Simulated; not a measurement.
# WS2: random displacements, part 2 of 2

Aim: for WS2, compute energies and forces of randomly disturbed cells.

DFT PBEsol, scalar-relativistic, plane waves, PAW. The steps go on from the part before.

## 9. rms move = 0.089 Å

The input, input.yaml:

```yaml
crystal:
  lattice:
    - [3.2048787989, 5.7911236538, -0.2290282878]
    - [6.2156227725, 0.1120837936, -0.1274605407]
    - [3.2645467318, 2.1539917882, -6.4102605833]
  atoms:
    - { symbol: W, position: [0.0124410731, -0.0016773968, -0.0065637427] }
    - { symbol: W, position: [0.0030913724, 0.4864840321, 0.0024619211] }
    - { symbol: W, position: [0.5010111332, -0.0123080282, -0.0005074507] }
    - { symbol: W, position: [0.4927635984, 0.5179294294, -0.0059129759] }
    - { symbol: S, position: [0.7470920187, 0.7579861414, 0.7493802357] }
    - { symbol: S, position: [0.7647152572, 0.2456025198, 0.7482761687] }
    - { symbol: S, position: [0.2209661647, 0.7523685856, 0.7634404123] }
    - { symbol: S, position: [0.243103962, 0.2517099724, 0.746042898] }
    - { symbol: S, position: [0.5802281065, 0.5902769301, 0.2434272268] }
    - { symbol: S, position: [0.5820912012, 0.0795965512, 0.2528915274] }
    - { symbol: S, position: [0.0915640969, 0.5665124857, 0.2685068126] }
    - { symbol: S, position: [0.0861320158, 0.0907187773, 0.2629569667] }
basis:
  ecutwfc: 420
kpoints:
  mp_grid: { grid: [6, 6, 6] }
hamiltonian:
  xc: pbesol
scf:
  occupations: { method: gaussian, width: 0.05 }
output:
  forces: true
  stress: true
  eigenvalues: true
  write_density: true
  write_potential: true
  elf: true
  volumetric_format: npy
```

The run is started by

```sh
$ dft run input.yaml --threads 2 --pin off --max-ram 5120MiB --backend cpu --events-out ev --progress --plain --runs-dir out
```

What it wrote:

```text
[... 34 lines left out ...]
SCF 1 converged in 9 iterations: F = -48114.156762 eV  dr2 = 4.63e-8
SCF converged after 9 iterations
Free energy (F): -48114.156762 eV
Harris-Foulkes:  -48114.156762 eV  (|F-HF|=6.66e-9)
Internal energy: -48114.156762 eV  (E = F + TS)
E sigma→0 (E₀):  -48114.156762 eV
Fermi energy:    11.157620 eV
--- Per-component energies (eV) ---
  E_band       = -832.397136
  E_kinetic    = 2655.045510
  E_local      = -7279.544976  (includes V_loc(G=0)·N_el)
  E_nonlocal   = 241.922790
  E_hartree    = 2876.124612
  E_xc         = -1829.361837
  E_vxc        = -1652.869401  (∫ρ·V_xc dr)
  E_paw        = -38417.621972  (= ΣΔE_a)
  E_vpaw       = -549.203292  (= ΣTr[D̂ρ^β])
  E_aug_tail   = -0.000227  (compensation charges beyond the density's cutoff)
  E_ewald      = -6362.103424
  E_core_change = 1.382763  (= ΣΔE_core)
  E_smearing   = -0.000000  (= −TS)
  E_closure    = -0.000000  (closes the sum)
  Σ components = -48114.156762   (vs F -48114.156762, Δ=0.00e0)
--- Forces (eV/Å), atoms counted from 1 ---
  atom   1  W     -0.20313125    -1.49110879    -3.37127127
  atom   2  W      0.87818485    -1.27290814    -1.22059067
  atom   3  W      3.03948119    -0.76145630     0.00127734
  atom   4  W     -2.08331946     0.66414322    -1.12019811
  atom   5  S     -0.15691220     1.18278044     0.59069570
  atom   6  S      0.39021347    -0.17103578    -0.92813847
  atom   7  S      0.48404148     2.41413215     1.55639442
  atom   8  S      0.82365639     1.58868585     0.16235907
  atom   9  S     -1.31336942    -0.04729572    -0.28554912
  atom  10  S     -0.11520825    -0.39098718     1.70902965
  atom  11  S      0.00577678    -1.30848405     1.84882771
  atom  12  S     -1.74940451    -0.40647178     1.05717567
  max |Σ_I F_I| component: 1.19e-5 eV/Å
--- Stress (GPa, compression-positive) ---
        2.328860      -2.737437       5.523493
       -2.737437     -11.213154       8.856429
        5.523493       8.856429      -3.782744
  P = ⅓ Tr σ = -4.2223 GPa (-42.223 kbar)
--- Band table (eV; the first three rows and the last of 112) ---
  k-point 0: bands = ["-63.7774", "-63.7656", "-63.7441", "-63.7247", "-28.2370", "-28.2298", "-28.1726", "-28.0520", "-28.0432", "-28.0002", "-27.9917", "-27.9729", "-27.9597", "-27.9275", "-27.8795", "-27.8126", "-4.5510", "-2.7911", "-2.5443", "-2.4089", "-2.3615", "-2.2096", "-1.9646", "-1.8738", "3.4308", "3.7542", "3.8693", "3.9255", "4.8438", "4.9346", "5.0227", "5.8498", "5.9722", "6.0088", "6.6713", "6.7482", "6.9016", "7.0887", "7.5068", "7.6068", "7.9033", "8.0532", "8.3485", "8.5798", "8.6446", "8.9061", "9.1211", "9.3364", "9.4104", "9.5344", "9.6162", "9.9137", "12.1962", "12.5517", "12.6795", "12.7826", "12.8742", "13.0285", "13.1630", "13.3573", "13.5088", "13.5827", "13.7623", "14.0527"]
  k-point 1: bands = ["-63.7774", "-63.7656", "-63.7441", "-63.7247", "-28.2370", "-28.2298", "-28.1726", "-28.0521", "-28.0432", "-28.0002", "-27.9917", "-27.9729", "-27.9597", "-27.9275", "-27.8795", "-27.8126", "-4.5090", "-2.8574", "-2.5849", "-2.4146", "-2.3407", "-2.2192", "-1.9631", "-1.8490", "3.6176", "3.7170", "3.8283", "3.8910", "4.8901", "5.0106", "5.0369", "5.7669", "5.9203", "5.9482", "6.6111", "6.7310", "6.8861", "7.1022", "7.6146", "7.7306", "7.9167", "8.1049", "8.3282", "8.4760", "8.6710", "8.7877", "8.9826", "9.3120", "9.3846", "9.4448", "9.6464", "10.3048", "12.2111", "12.5586", "12.6804", "12.7775", "12.8902", "13.0486", "13.2117", "13.3500", "13.5087", "13.5778", "13.7695", "14.0553"]
  k-point 2: bands = ["-63.7774", "-63.7656", "-63.7441", "-63.7247", "-28.2370", "-28.2298", "-28.1726", "-28.0521", "-28.0432", "-28.0002", "-27.9917", "-27.9729", "-27.9597", "-27.9275", "-27.8795", "-27.8126", "-4.4130", "-3.0138", "-2.6405", "-2.4272", "-2.3062", "-2.2390", "-1.9513", "-1.8085", "3.6488", "3.7402", "3.8273", "4.0673", "4.9586", "5.0743", "5.1840", "5.5856", "5.8033", "5.8967", "6.5156", "6.7003", "6.7983", "7.0721", "7.6080", "7.8133", "7.9657", "8.0915", "8.3311", "8.4472", "8.7126", "8.7487", "9.0504", "9.2561", "9.3309", "9.4417", "9.6603", "10.6606", "12.2397", "12.5728", "12.6566", "12.7828", "12.8976", "13.0571", "13.2391", "13.2851", "13.5121", "13.6477", "13.7937", "14.0273"]
  k-point 111: bands = ["-63.7757", "-63.7649", "-63.7459", "-63.7253", "-28.1802", "-28.1466", "-28.1066", "-28.0694", "-28.0327", "-28.0167", "-28.0030", "-27.9899", "-27.9799", "-27.9496", "-27.9351", "-27.8783", "-3.7272", "-3.5453", "-2.6080", "-2.4971", "-2.3961", "-2.2486", "-2.1498", "-1.9187", "4.4022", "4.4332", "4.5865", "4.7731", "4.9081", "5.1109", "5.6248", "5.6422", "5.9448", "6.1813", "6.3936", "6.4794", "6.5345", "6.6493", "6.8911", "7.1533", "7.3813", "7.7549", "7.9376", "8.0177", "8.1502", "8.3984", "8.8206", "8.8651", "9.3364", "9.4275", "9.5939", "10.0643", "11.7709", "12.1664", "12.2750", "12.4325", "12.5695", "12.8783", "13.0373", "13.1815", "13.3784", "13.6333", "13.7014", "13.8617"]
```

Wall time 44 s (2 threads of Intel Xeon 6975P-C (Granite Rapids), shared host); peak memory 1.3 GiB.

Density in a lattice plane of the grid's cell (edges 6.62 and 6.22 Å, at 0.002 of the third edge), which holds W.

Values in e/Å³, 12 rows by 12 columns:
```
4.40 4.65 1.08 0.25 0.27 1.44 4.93 4.58 0.80 0.19 0.20 0.88
0.61 1.26 0.61 0.27 0.23 0.32 0.93 1.54 0.57 0.22 0.16 0.23
0.26 0.29 0.29 0.28 0.31 0.33 0.33 0.35 0.31 0.25 0.22 0.23
0.48 0.28 0.24 0.28 0.70 1.70 0.83 0.32 0.26 0.26 0.42 0.81
3.82 0.83 0.25 0.25 1.05 4.88 4.76 1.11 0.27 0.25 0.74 3.80
3.78 3.94 0.44 0.22 0.50 4.31 3.90 3.89 0.43 0.22 0.50 4.28
4.90 4.70 0.89 0.21 0.22 0.92 3.88 3.46 0.60 0.20 0.24 1.32
0.89 1.56 0.60 0.23 0.17 0.22 0.47 0.75 0.36 0.19 0.18 0.29
0.30 0.32 0.29 0.24 0.22 0.21 0.22 0.25 0.24 0.21 0.22 0.26
0.64 0.29 0.23 0.25 0.43 0.80 0.44 0.24 0.21 0.23 0.40 0.98
4.41 1.14 0.26 0.24 0.80 3.89 3.72 0.75 0.23 0.23 0.64 3.80
3.78 4.52 0.57 0.24 0.55 4.46 3.81 3.74 0.40 0.20 0.39 3.70
```
Columns run along the first of these edges and rows up along the second, over one cell in 12 and 12 even steps from the bottom left corner. Atoms in the plane (fractional): W at (0.01, 1.00), W at (0.00, 0.49), W at (0.50, 0.99), W at (0.49, 0.52).

ELF in the same plane.

Ten even steps from ' ' (0.01) to '@' (0.72):
```
**++%%@@++--++++--==%%%%====@@%%--::====----##@@
%%@@@@%%++--++****====##@@@@@@%%==::==++++----**
--==++==----++######++====++**==--::==++**++==--
--::::::::--++**********==::::::::--==++++++**++
==--::::::--====--========----::::----==------==
--::::::::::::::--**##**==::::::::::::::::======
##==::::::::::..==%%@@@@@@**::::::::::..--**@@@@
%%@@**::::--::..==%%%%--++%%##::::::::..--%%@@##
  ++@@**::--==----##@@==  ++@@**::--==--::##@@--
====@@@@==::==++----##@@%%%%@@##----====--==%%@@
@@@@@@%%==::==**++==--++%%@@%%**--::==**++--==##
==****++----==******==--::----::::::==******++==
==::::::::--++********++--::::::::--==++++******
====--::::----====----------::::::::--------====
--::::::::::::::::==++==::::::::::::::::::==++++
%%++::::::::::..--##@@@@##==::::::::::..::**@@@@
**%%##--::::::::--%%@@##%%@@++::::::::::::##@@##
  --@@##----==----##@@--  ++@@**::::--::::**@@++
```
Columns run along the first of these edges and rows up along the second, over one cell in 24 and 18 even steps from the bottom left corner. Atoms in the plane (fractional): W at (0.01, 1.00), W at (0.00, 0.49), W at (0.50, 0.99), W at (0.49, 0.52).

Both are smooth fields of the valence electrons: close to the nuclei they are not physical.

The highest ELF values outside the cores: 0.95 beside S, off the lines to its neighbours, 0.8 Å from S; 0.88 on the S–W line, 0.8 Å from S; 0.87 in the shell around S, 0.8 Å from S.

## 10. Point rms move = 0.089 Å

The input, input.yaml:

```yaml
crystal:
  lattice:
    - [3.1587450407, 5.4702763741, -0.0881452194]
    - [6.2274619128, 0.0519777873, -0.0345649871]
    - [3.1624651272, 1.9205987205, -6.1016460323]
  atoms:
    - { symbol: W, position: [0.0139505079, 0.0037009655, -0.0011947365] }
    - { symbol: W, position: [-0.0088587402, 0.5070524547, -0.0022891022] }
    - { symbol: W, position: [0.5109367363, 0.0036426043, -0.0063274913] }
    - { symbol: W, position: [0.5008395159, 0.5234555549, -0.000120708] }
    - { symbol: S, position: [0.7451118874, 0.7311525582, 0.7538209661] }
    - { symbol: S, position: [0.7500843757, 0.2399040694, 0.7439449865] }
    - { symbol: S, position: [0.2612913652, 0.7497342306, 0.7442372934] }
    - { symbol: S, position: [0.2383007494, 0.2484857409, 0.7632733196] }
    - { symbol: S, position: [0.5841475104, 0.5749461138, 0.2507354102] }
    - { symbol: S, position: [0.5642491978, 0.0865243836, 0.263220442] }
    - { symbol: S, position: [0.0890758542, 0.5821294555, 0.2553799907] }
    - { symbol: S, position: [0.07607104, 0.0744718686, 0.2597196295] }
basis:
  ecutwfc: 420
kpoints:
  mp_grid: { grid: [6, 6, 6] }
hamiltonian:
  xc: pbesol
scf:
  occupations: { method: gaussian, width: 0.05 }
output:
  forces: true
  stress: true
  eigenvalues: true
```

The run is started by

```sh
$ dft run input.yaml --threads 2 --pin off --max-ram 5120MiB --backend cpu --events-out ev --progress --plain --runs-dir out
```

What it wrote (excerpt; [...] marks lines left out):

```text
Warning: RAYON_NUM_THREADS=2 ignored (pool sized by the plan → 2); use --threads N
[...]
Pseudopotentials: kind: paw
Pseudopotential: W, paw, valence charge 14, recommended cutoff 420 eV (normal), W.paw
Pseudopotential: S, paw, valence charge 6, recommended cutoff 420 eV (normal), S.paw
Functional definition: PBEsol
[...]
Crystal: 12 atoms, lattice volume = 205.428 Å³
Basis set: ecut = 420 eV, 4011 PW (Γ), exchange–correlation on 90×90×96 points (8 copies of the dense FFT grid, shifted against one another)
Bands: 64, of which v1, the nominal top of the filled ones, is band 52 counted from 1 (51 counted from 0)
Symmetry: 1 space group operations
Space group: P1 (ITA 1), of the structure as read, at distance tolerance 5.9e-5 Å
k-points: 112 of 216 (time reversal used)
[...]
SCF iter   9: F=-48114.434747 eV  HF=-48114.434747 eV  |F-HF|=8.96e-9  |Δ(HF+E_count)|=   1.17e-7  Δρ=3.06e-6  dr2=2.85e-8  ethr=9.62e-11  ⟨swp⟩=10.0  Hψ=29053  notcnv=0
[...]
SCF converged after 9 iterations
Free energy (F): -48114.434747 eV
[...]
E sigma→0 (E₀):  -48114.434747 eV
Fermi energy:    12.665481 eV
[...]
--- Forces (eV/Å), atoms counted from 1 ---
  atom   1  W     -2.71793539    -3.31853865    -1.85987018
  atom   2  W      0.76085320     1.91978553    -1.38843092
  atom   3  W     -1.57105559    -1.55548087    -2.43965219
  atom   4  W     -6.34755091    -0.83575898    -1.59540450
  atom   5  S      3.39153378     1.57934583     3.90354503
  atom   6  S      2.30377928     1.21310956     0.87970114
  atom   7  S      0.16798377    -0.31482716     0.60634861
  atom   8  S      1.32193420     1.75715249     3.47104134
[...]
--- Stress (GPa, compression-positive) ---
        9.811453       1.757728       5.028717
        1.757728       5.955185       5.565873
        5.028717       5.565873      13.008113
  P = ⅓ Tr σ = 9.5916 GPa (95.916 kbar)
--- Band table (eV; the first three rows and the last of 112) ---
[...]
```

Run time: 31 s. Hardware: 2 threads of Intel Xeon 6975P-C (Granite Rapids), shared host; peak memory 1.2 GiB.

## 11. Changed: mp_grid.grid [3, 3, 3]

input.yaml, as its differences from that of step 10:

```diff
@@ -21,3 +21,3 @@
 kpoints:
-  mp_grid: { grid: [6, 6, 6] }
+  mp_grid: { grid: [3, 3, 3] }
 hamiltonian:
@@ -28,3 +28,3 @@
   forces: true
+  eigenvalues: true
   stress: true
-  eigenvalues: true
```

The run is started by

```sh
$ dft run input.yaml --threads 2 --pin off --max-ram 5120MiB --backend cpu --events-out ev --progress --plain --runs-dir out
```

What it wrote (excerpt; [...] marks lines left out):

```text
Warning: RAYON_NUM_THREADS=2 ignored (pool sized by the plan → 2); use --threads N
[...]
Pseudopotentials: kind: paw
Pseudopotential: W, paw, valence charge 14, recommended cutoff 420 eV (normal), W.paw
Pseudopotential: S, paw, valence charge 6, recommended cutoff 420 eV (normal), S.paw
Functional definition: PBEsol
[...]
Crystal: 12 atoms, lattice volume = 205.428 Å³
Basis set: ecut = 420 eV, 4011 PW (Γ), exchange–correlation on 90×90×96 points (8 copies of the dense FFT grid, shifted against one another)
Bands: 64, of which v1, the nominal top of the filled ones, is band 52 counted from 1 (51 counted from 0)
Symmetry: 1 space group operations
Space group: P1 (ITA 1), of the structure as read, at distance tolerance 5.9e-5 Å
k-points: 14 of 27 (time reversal used)
[...]
SCF iter   9: F=-48114.424819 eV  HF=-48114.424819 eV  |F-HF|=8.27e-9  |Δ(HF+E_count)|=   1.24e-7  Δρ=3.00e-6  dr2=2.79e-8  ethr=9.62e-11  ⟨swp⟩=10.1  Hψ=3580  notcnv=0
[...]
SCF converged after 9 iterations
Free energy (F): -48114.424819 eV
[...]
E sigma→0 (E₀):  -48114.424819 eV
Fermi energy:    12.594266 eV
[...]
--- Forces (eV/Å), atoms counted from 1 ---
  atom   1  W     -2.72252029    -3.32393614    -1.85337218
  atom   2  W      0.76393643     1.93425945    -1.38677478
  atom   3  W     -1.54935553    -1.55698945    -2.43457656
  atom   4  W     -6.36938718    -0.83850552    -1.59292118
  atom   5  S      3.39018402     1.57567171     3.90702138
  atom   6  S      2.30184054     1.21620726     0.88314280
  atom   7  S      0.17191132    -0.31605608     0.61244011
  atom   8  S      1.32100274     1.75702154     3.47409626
[...]
--- Stress (GPa, compression-positive) ---
        9.804389       1.749369       5.025868
        1.749369       5.950339       5.565635
        5.025868       5.565635      13.042501
  P = ⅓ Tr σ = 9.5991 GPa (95.991 kbar)
--- Band table (eV; the first three rows and the last of 14) ---
[...]
```

Wall time 4.3 s (2 threads of Intel Xeon 6975P-C (Granite Rapids), shared host); peak memory 0.57 GiB.

```
    run     ending  energy change  pressure (GPa)  gap (eV)  force (eV/Å)  cycles   time
step 10  converged              0             9.6      0.52          6.60       9   31 s
variant  converged  +0.8 meV/atom             9.6      0.67          6.62       9  4.3 s
```

Changing the k-point mesh moves the energy by +0.8 meV/atom, and the gap on the mesh goes from 0.52 to 0.67 eV and the largest force goes from 6.60 to 6.62 eV/Å. Sampling errors of the energy have no fixed sign. A gap read on a mesh depends on which points the mesh holds, and a coarse mesh shifts the density too. Cost: 4.3 s against 31 s.

## 12. Results of the scan

The scan, with free energies counted from the undisturbed cell:

```
rms move (Å)  ΔE (meV/atom)  largest force (eV/Å)  shortest distance (Å)  pressure (GPa)  gap on the mesh (eV)
       0.000            0.0                  0.60                   2.39            -0.6                  0.97
       0.089          152.5                  6.60                   2.14             9.6                  0.52
       0.089          175.6                  3.69                   2.27            -4.2                  0.76
       0.206          499.7                  7.69                   2.13            -4.5                  0.00
       0.222          326.1                  6.23                   2.19             1.9                  0.46
       0.563         2084.2                 22.64                   1.86            46.4                  0.00
```

Where the gap reads zero, the mesh chosen for the insulator is on the coarse side.

## 13. What came out

This closing draws on all 2 parts.

| quantity | value |
| --- | --- |
| costliest cell | 2084.2 meV/atom at an rms move of 0.563 Å |
| step 5, run with n_extra_bands 2 (against step 4) | 0.0 meV/atom |
| step 7, run with occupations.method fermi_dirac, occupations.width 0.15 (against step 6) | +0.5 meV/atom; the largest force goes from 22.64 to 22.70 eV/Å |
| step 11, run with mp_grid.grid [3, 3, 3] (against step 10) | +0.8 meV/atom; the gap on the mesh goes from 0.52 to 0.67 eV; the largest force goes from 6.60 to 6.62 eV/Å |

In words: The cost runs from 152.5 to 2084.2 meV/atom. Energy over the square of the rms move lies between 6.6 and 22.0 eV/Å² per atom; a harmonic solid under isotropic random moves would keep it roughly constant, while strain and close contacts change it. The gap on the mesh, 0.97 eV at the start, reads zero at rms move = 0.206. Spin-orbit coupling is left out, which matters for the bands of W. Layers here are held mostly by dispersion, which this level lacks, so their spacing and the stiffness across them are unreliable there. Where forces pass 15 eV/Å atoms stand far too close, the PAW spheres overlap strongly and those numbers are rough.
